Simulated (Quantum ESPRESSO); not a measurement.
# CuAs2 under changes of volume

One of the cells (18.406 Å³/atom); the others are scaled copies at fixed shape and fractional positions:

```xyz
3
Lattice="-2.1334 2.1334 3.0331 2.1334 -2.1334 3.0331 2.1334 2.1334 -3.0331" Properties=species:S:1:pos:R:3 pbc="T T T"
As    2.1334    0.0000    1.5165
As    0.0000    2.1334    1.5165
Cu    0.0000    0.0000    0.0000
```

The cell comes from a database or a generator and needn't be the stable form of this composition.

- Program: Quantum ESPRESSO 7.5
- Functional: PBE
- Potentials or basis: SSSP 1.3 efficiency PBE
- Cutoff: 748 eV
- Density cutoff: 5987 eV
- k mesh: 9 × 9 × 9
- Occupations: fermi-dirac, width 0.05 eV
- Spin: no spin polarisation

| volume (Å³/atom) | energy over the lowest point (meV/atom) | pressure (GPa) |
| --- | --- | --- |
| 17.302 | ? | ? |
| 17.670 | 11.71 | 4.5 |
| 18.038 | 3.48 | 2.4 |
| 18.406 | 0.00 | 0.4 |
| 18.774 | 0.78 | -1.3 |
| 19.142 | 5.40 | -2.9 |
| 19.510 | 13.43 | -4.3 |

What does the run at 17.302 Å³/atom give?

Energy over the lowest point 25.26 meV/atom; pressure 7.0 GPa.

Worked out: A Birch-Murnaghan fit of order 3 (a polynomial in V^(-2/3)) to the other rows has its minimum at 18.52 Å³/atom with B0 = V·E''(V) = 90 GPa and B' = 4.5 at fixed shape and positions, which overstates the stiffness. It gives 25.25 meV/atom at 17.302 Å³/atom, against the run's 25.26, and -dE/dV = 7.1 GPa, against 7.0.

Energies are extrapolated to zero smearing.

Time and hardware: 7 timed runs behind this (PBE single point; inputs of 3 atoms) took 76 to 90 s of wall time each (median 86 s), on one thread of Arm Neoverse V1. Launch command: `OMP_NUM_THREADS=1 pw.x -in pw.in > pw.out`. The hosts were shared, so the times are rough.
